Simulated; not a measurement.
# GeH₅PS: a spread of methods and bases

How do the results and run time of GeH₅PS respond when the settings are drawn wide?

Computed with an electronic-structure code, Gaussian basis. Level: the settings change from run to run.

## Step 1: The geometry

The structure was relaxed beforehand with PBE0-D4 in a triple-zeta def2 set.

SMILES `[PH2][GeH2][SH]`, 8 atoms, charge 0, spin multiplicity 1.

Atoms are counted from 1 here; the program's logs count them from 0.

Bond lengths: P1–Ge2 2.319 Å, P1–H4 1.420 Å, P1–H5 1.421 Å, Ge2–S3 2.228 Å, Ge2–H6 1.539 Å, Ge2–H7 1.536 Å, S3–H8 1.343 Å. Angles: Ge2–P1–H4 93.2°, Ge2–P1–H5 93.1°, H4–P1–H5 93.3°, P1–Ge2–S3 114.5°, P1–Ge2–H6 108.3°, P1–Ge2–H7 109.6°, S3–Ge2–H6 110.0°, S3–Ge2–H7 104.2°, H6–Ge2–H7 110.2°, Ge2–S3–H8 94.4°.

Coordinates:

```mol
GeH5PS
  3D, bonds by distance, orders not assigned

  8  7  0  0  0  0  0  0  0  0999 V2000
   -0.2059    0.7292   -1.6687 P   0  0
    0.8245    0.0787    0.3040 Ge  0  0
   -0.3163   -1.4241    1.4899 S   0  0
   -0.6372   -0.5891   -1.9718 H   0  0
   -1.4211    1.0642   -1.0131 H   0  0
    1.0798    1.3365    1.1537 H   0  0
    2.1522   -0.6239   -0.0157 H   0  0
   -1.3837   -0.6285    1.6659 H   0  0
  1  2  8  0
  2  3  8  0
  1  4  8  0
  1  5  8  0
  2  6  8  0
  2  7  8  0
  3  8  8  0
M  END
```

## Step 2: BHLYP/def2-SVPD

Contents of in.yaml:

```yaml
crystal:
  periodic: [false, false, false]
  atoms:
    - {symbol: P, position_ang: [-0.205939, 0.729151, -1.668671]}
    - {symbol: Ge, position_ang: [0.824450, 0.078699, 0.304005]}
    - {symbol: S, position_ang: [-0.316335, -1.424107, 1.489881]}
    - {symbol: H, position_ang: [-0.637213, -0.589081, -1.971775]}
    - {symbol: H, position_ang: [-1.421085, 1.064241, -1.013105]}
    - {symbol: H, position_ang: [1.079787, 1.336547, 1.153739]}
    - {symbol: H, position_ang: [2.152171, -0.623911, -0.015680]}
    - {symbol: H, position_ang: [-1.383735, -0.628539, 1.665905]}
basis:
  gaussian: {orbitals: def2-SVPD}
hamiltonian: {xc: {name: BHLYP}}
```

On the command line:

```bash
$ dft run in.yaml --threads 2 --pin off --events-out ev --progress --plain --max-ram 4352MiB
```

The program printed:

```text
Functional definition: BHLYP
  name "BHLYP"
  cite "Becke, J. Chem. Phys. 98, 1372 (1993) doi:10.1063/1.464304"
  cite "Becke, Phys. Rev. A 38, 3098 (1988) doi:10.1103/PhysRevA.38.3098"
  cite "Lee, Yang & Parr, Phys. Rev. B 37, 785 (1988) doi:10.1103/PhysRevB.37.785"
  parameter a = 0.5
  exchange = (1 - a)*b88_x + a*exact_x
  correlation = lyp_c
1362 factors; their error is unknown
mean field evaluation 1: about -76709.2099 eV, gradient 1.6e1 eV
mean field evaluation 2: about -76709.5387 eV, gradient 1.4e1 eV
mean field evaluation 4: about -76709.9073 eV, gradient 6.0e-1 eV
mean field evaluation 8: about -76710.6279 eV, gradient 3.1e-1 eV
mean field evaluation 16: about -76710.6281 eV, gradient 4.5e-5 eV
mean field -76710.62809645 eV, -2819.0635862134 hartree, gradient 4.5e-5 eV, S^2 0.000000; 0 other end points of the search recorded, 0 dependent functions left out
reference -76710.62829562 eV, -2819.0635935326 hartree; 34, 34 occupied and 95, 95 virtual orbitals, 1362 factors
Total energy: -76710.62829562 eV, -2819.0635935326 hartree
```

It took 2.8 s on 2 threads of Arm Neoverse V1, shared host; peak memory 0.28 GiB.

## Step 3: B97M-V/def2-SVP

Set apart from the defaults: density fitting with def2-universal-jkfit.

in.yaml: that of step 2 with these lines changed.

```diff
@@ -12,3 +12,4 @@
 basis:
-  gaussian: {orbitals: def2-SVPD}
-hamiltonian: {xc: {name: BHLYP}}
+  gaussian: {orbitals: def2-SVP, fitting: {mean_field: def2-universal-jkfit}}
+hamiltonian: {xc: {name: B97M-V}}
+output: {forces: true}
```

Same command.

The program printed, cut to the lines that bear on the results:

```text
Functional definition: B97M-V
  name "B97M-V"
  cite "Mardirossian & Head-Gordon, J. Chem. Phys. 142, 074111 (2015) doi:10.1063/1.4907719"
  cite "Becke, J. Chem. Phys. 107, 8554 (1997) doi:10.1063/1.475007"
  cite "Vydrov & Van Voorhis, J. Chem. Phys. 133, 244103 (2010) doi:10.1063/1.3521275"
  # Of w^i u^j: cxij and so on, Table III.
[...]
  gx(w, u) = cx00 + cx01*u + cx02*u^2 + (cx10 + cx11*u)*w
  gss(w, u) = css00 + css02*u^2 + css10*w + (css32*w^3 + css42*w^4)*u^2
  gos(w, u) = cos00 + cos01*u + cos03*u^3 + cos10*w + cos32*w^3*u^2
[...]
      + integral(e_c_pw_mod_opposite_spin*gos(b97_w_opposite, b97_u_opposite)) + vv10(b, c)
612 factors; integrals over basis functions are off by at most 3.8e-1 eV
[...]
mean field -76695.62025550 eV, -2818.5120582312 hartree, gradient 1.3e-5 eV, S^2 0.000000; 0 other end points of the search recorded, 0 dependent functions left out
[...]
reference -76695.62030442 eV, -2818.5120600287 hartree; 34, 34 occupied and 59, 59 virtual orbitals, 612 factors
Total energy: -76695.62030442 eV, -2818.5120600287 hartree
Atom 0 at    -0.205939     0.729151    -1.668671 Å, force     0.227986     0.171083    -0.132844 eV/Å
Atom 1 at     0.824450     0.078699     0.304005 Å, force     0.064157     0.041453     0.004789 eV/Å
Atom 2 at    -0.316335    -1.424107     1.489881 Å, force     0.012366    -0.160243     0.045029 eV/Å
Atom 3 at    -0.637213    -0.589081    -1.971775 Å, force    -0.070848    -0.175649    -0.023714 eV/Å
Atom 4 at    -1.421085     1.064241    -1.013105 Å, force    -0.168689     0.027144     0.096294 eV/Å
Atom 5 at     1.079787     1.336547     1.153739 Å, force     0.017958     0.025851    -0.006762 eV/Å
Atom 6 at     2.152171    -0.623911    -0.015680 Å, force    -0.004446     0.010876    -0.001722 eV/Å
Atom 7 at    -1.383735    -0.628539     1.665905 Å, force    -0.078485     0.059487     0.018930 eV/Å
Dipole moment:    -0.131116     0.152660    -0.022359 e Å
```

It took 7 s on 2 threads of Arm Neoverse V1, shared host.

Largest force 0.314 eV/Å, dipole 0.97 D.

## Step 4: SPW92/cc-pVDZ

Set apart from the defaults: atoms shaken by 0.15 Å, relativity set to none.

Contents of in.yaml:

```yaml
crystal:
  periodic: [false, false, false]
  atoms:
    - {symbol: P, position_ang: [-0.382415, 0.720416, -1.928457]}
    - {symbol: Ge, position_ang: [0.582480, -0.119118, 0.413090]}
    - {symbol: S, position_ang: [-0.495101, -1.455865, 1.313252]}
    - {symbol: H, position_ang: [-0.766444, -0.357190, -1.909333]}
    - {symbol: H, position_ang: [-1.330918, 1.095000, -1.179253]}
    - {symbol: H, position_ang: [0.920482, 1.278168, 1.385999]}
    - {symbol: H, position_ang: [2.240491, -0.624740, 0.122800]}
    - {symbol: H, position_ang: [-1.389150, -0.888973, 1.676167]}
basis:
  gaussian: {orbitals: cc-pVDZ}
hamiltonian: {xc: {name: SPW92}, pseudopotentials: {relativity: none}}
output: {forces: true}
```

Same command.

The program printed, cut to the lines that bear on the results:

```text
Functional definition: SPW92
  name "SPW92"
  cite "Dirac, Proc. Camb. Phil. Soc. 26, 376 (1930) doi:10.1017/S0305004100016108"
  cite "Slater, Phys. Rev. 81, 385 (1951) doi:10.1103/PhysRev.81.385"
  cite "Perdew & Wang, Phys. Rev. B 45, 13244 (1992) doi:10.1103/PhysRevB.45.13244"
[...]
1178 factors; their error is unknown
[...]
mean field -76559.66479270 eV, -2813.5157871271 hartree, gradient 1.3e-5 eV, S^2 0.000000; 0 other end points of the search recorded, 0 dependent functions left out
[...]
reference -76559.66482667 eV, -2813.5157883755 hartree; 34, 34 occupied and 54, 54 virtual orbitals, 1178 factors
Total energy: -76559.66482667 eV, -2813.5157883755 hartree
Atom 0 at    -0.382415     0.720416    -1.928457 Å, force     9.016074     9.357095    -1.293115 eV/Å
Atom 1 at     0.582480    -0.119118     0.413090 Å, force     5.853467     6.853757    -3.915492 eV/Å
Atom 2 at    -0.495101    -1.455865     1.313252 Å, force     6.007543   -11.411546    -0.739980 eV/Å
Atom 3 at    -0.766444    -0.357190    -1.909333 Å, force    -4.337534   -11.886059    -0.221119 eV/Å
Atom 4 at    -1.330918     1.095000    -1.179253 Å, force    -4.306713     1.847659     3.076451 eV/Å
Atom 5 at     0.920482     1.278168     1.385999 Å, force    -0.570051    -1.408969    -1.028828 eV/Å
Atom 6 at     2.240491    -0.624740     0.122800 Å, force    -2.162240     0.212345     0.363332 eV/Å
Atom 7 at    -1.389150    -0.888973     1.676167 Å, force    -9.500546     6.435717     3.758752 eV/Å
Dipole moment:    -0.329119    -0.111002     0.243217 e Å
```

Wall time 1 s (2 threads of Arm Neoverse V1, shared host).

Largest force 13.058 eV/Å, dipole 2.04 D.

## Step 5: PBE0/cc-pVTZ

Options: density fitting with def2-universal-jkfit, high accuracy.

Contents of in.yaml:

```yaml
crystal:
  periodic: [false, false, false]
  atoms:
    - {symbol: P, position_ang: [-0.205939, 0.729151, -1.668671]}
    - {symbol: Ge, position_ang: [0.824450, 0.078699, 0.304005]}
    - {symbol: S, position_ang: [-0.316335, -1.424107, 1.489881]}
    - {symbol: H, position_ang: [-0.637213, -0.589081, -1.971775]}
    - {symbol: H, position_ang: [-1.421085, 1.064241, -1.013105]}
    - {symbol: H, position_ang: [1.079787, 1.336547, 1.153739]}
    - {symbol: H, position_ang: [2.152171, -0.623911, -0.015680]}
    - {symbol: H, position_ang: [-1.383735, -0.628539, 1.665905]}
basis:
  gaussian: {orbitals: cc-pVTZ, fitting: {mean_field: def2-universal-jkfit}}
hamiltonian: {xc: {name: PBE0}}
accuracy: high
output: {forces: true}
```

Same command.

The program printed, cut to the lines that bear on the results:

```text
Functional definition: PBE0
  name "PBE0"
  cite "Adamo & Barone, J. Chem. Phys. 110, 6158 (1999) doi:10.1063/1.478522"
  cite "Perdew, Burke & Ernzerhof, Phys. Rev. Lett. 77, 3865 (1996) doi:10.1103/PhysRevLett.77.3865"
  parent pbe
[...]
612 factors; integrals over basis functions are off by at most 1.2e0 eV
[...]
mean field -76712.10222655 eV, -2819.1177594953 hartree, gradient 3.1e-8 eV, S^2 0.000000; 0 other end points of the search recorded, 0 dependent functions left out
[...]
reference -76712.10222928 eV, -2819.1177595956 hartree; 34, 34 occupied and 147, 147 virtual orbitals, 612 factors
Total energy: -76712.10222928 eV, -2819.1177595956 hartree
Atom 0 at    -0.205939     0.729151    -1.668671 Å, force     0.032017     0.042050    -0.049447 eV/Å
Atom 1 at     0.824450     0.078699     0.304005 Å, force     0.067997     0.034949     0.009338 eV/Å
Atom 2 at    -0.316335    -1.424107     1.489881 Å, force     0.019197    -0.074885     0.035667 eV/Å
Atom 3 at    -0.637213    -0.589081    -1.971775 Å, force    -0.012636    -0.041231    -0.020838 eV/Å
Atom 4 at    -1.421085     1.064241    -1.013105 Å, force    -0.041162     0.018685     0.015855 eV/Å
Atom 5 at     1.079787     1.336547     1.153739 Å, force    -0.001267    -0.016377    -0.008679 eV/Å
Atom 6 at     2.152171    -0.623911    -0.015680 Å, force    -0.016400     0.008089     0.005316 eV/Å
Atom 7 at    -1.383735    -0.628539     1.665905 Å, force    -0.047746     0.028721     0.012789 eV/Å
Dipole moment:    -0.095084     0.156808    -0.038582 e Å
```

It took 7.5 s on 2 threads of Arm Neoverse V1, shared host; peak memory 0.35 GiB.

Largest force 0.085 eV/Å, dipole 0.90 D.

## Step 6: PBE-QIDH/def2-mTZVP

in.yaml: that of step 5 with these lines changed.

```diff
@@ -12,5 +12,3 @@
 basis:
-  gaussian: {orbitals: cc-pVTZ, fitting: {mean_field: def2-universal-jkfit}}
-hamiltonian: {xc: {name: PBE0}}
-accuracy: high
-output: {forces: true}
+  gaussian: {orbitals: def2-mTZVP}
+hamiltonian: {xc: {name: PBE-QIDH}}
```

Same command.

The program printed, cut to the lines that bear on the results:

```text
Functional definition: PBE-QIDH
  name "PBE-QIDH"
  cite "Brémond, Sancho-García, Pérez-Jiménez & Adamo, J. Chem. Phys. 141, 031101 (2014) doi:10.1063/1.4890314"
  cite "Perdew, Burke & Ernzerhof, Phys. Rev. Lett. 77, 3865 (1996) doi:10.1103/PhysRevLett.77.3865"
[...]
888 factors; integrals over basis functions are off by at most 7.8e-4 eV
[...]
mean field -76690.28124117 eV, -2818.3158530734 hartree, gradient 3.5e-6 eV, S^2 0.000000; 0 other end points of the search recorded, 0 dependent functions left out
19 core orbitals not correlated: weight in the atoms' cores, before any rotation towards them, 1.000 or more for the frozen orbitals, at most 0.000 for the correlated occupied ones
reference -76690.28125398 eV, -2818.3158535442 hartree; 15, 15 occupied and 61, 61 virtual orbitals, 888 factors
second order -13.76836448 eV of doubles, -0.00000000 eV of singles
Total energy: -76694.87070881 eV, -2818.4845128983 hartree
```

Wall time 2.7 s (2 threads of Arm Neoverse V1, shared host).

(Continued in part 2 of 2.)
